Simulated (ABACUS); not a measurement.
## Sc2C under changes of volume

One of the cells (18.117 Å³/atom); the others are scaled copies at fixed shape and fractional positions:

```
Sc C
1.0
     3.33284    0.00000    0.00000
    -1.66642    2.88632    0.00000
     0.00000    0.00000    5.64987
Sc C
2 1
Direct
  0.33333 0.66667 0.28244
  0.66667 0.33333 0.71756
  0.00000 0.00000 0.50000
```

The cell comes from a database or a generator and needn't be the stable form of this composition.

- Program: ABACUS 3.10.1
- Functional: PBE
- Potentials or basis: PseudoDojo NC SR 0.4.1 PBE standard
- Cutoff: 1361 eV
- Density cutoff: 5442 eV
- Basis: DZP LCAO (the cutoffs set its grid)
- k mesh: 9 × 9 × 5
- Occupations: fermi-dirac, width 0.05 eV
- Spin: no spin polarisation

```tsv
volume (Å³/atom)	energy over the lowest point (meV/atom)	pressure (GPa)	largest force (eV/Å)
17.030	21.81	7.0	0.623
17.392	9.01	4.4	0.403
17.754	?	?	?
18.117	0.00	-0.2	0.009
18.479	2.74	-2.2	0.166
18.841	9.76	-4.0	0.329
19.204	20.67	-5.6	0.480
```

**Question.** What does the run at 17.754 Å³/atom give?

**Answer.** Energy over the lowest point 1.91 meV/atom; pressure 2.0 GPa; largest force 0.198 eV/Å.

Worked out: A Birch-Murnaghan fit of order 3 (a polynomial in V^(-2/3)) to the other rows has its minimum at 18.08 Å³/atom with B0 = V·E''(V) = 104 GPa and B' = 3.8 at fixed shape and positions, which overstates the stiffness. It gives 1.92 meV/atom at 17.754 Å³/atom, against the run's 1.91, and -dE/dV = 2.0 GPa, against 2.0.

Energies are extrapolated to zero smearing.

Timing: 7 timed runs behind this (PBE equation of state; inputs of 3 atoms) took 7.4 to 8.7 s of wall time each (median 8.1 s), on 4 MPI ranks of Intel Xeon Platinum 8581C (Emerald Rapids). Launch command: `OMP_NUM_THREADS=1 mpirun -np 4 abacus > log`. The hosts were shared with other jobs, which can slow a run.
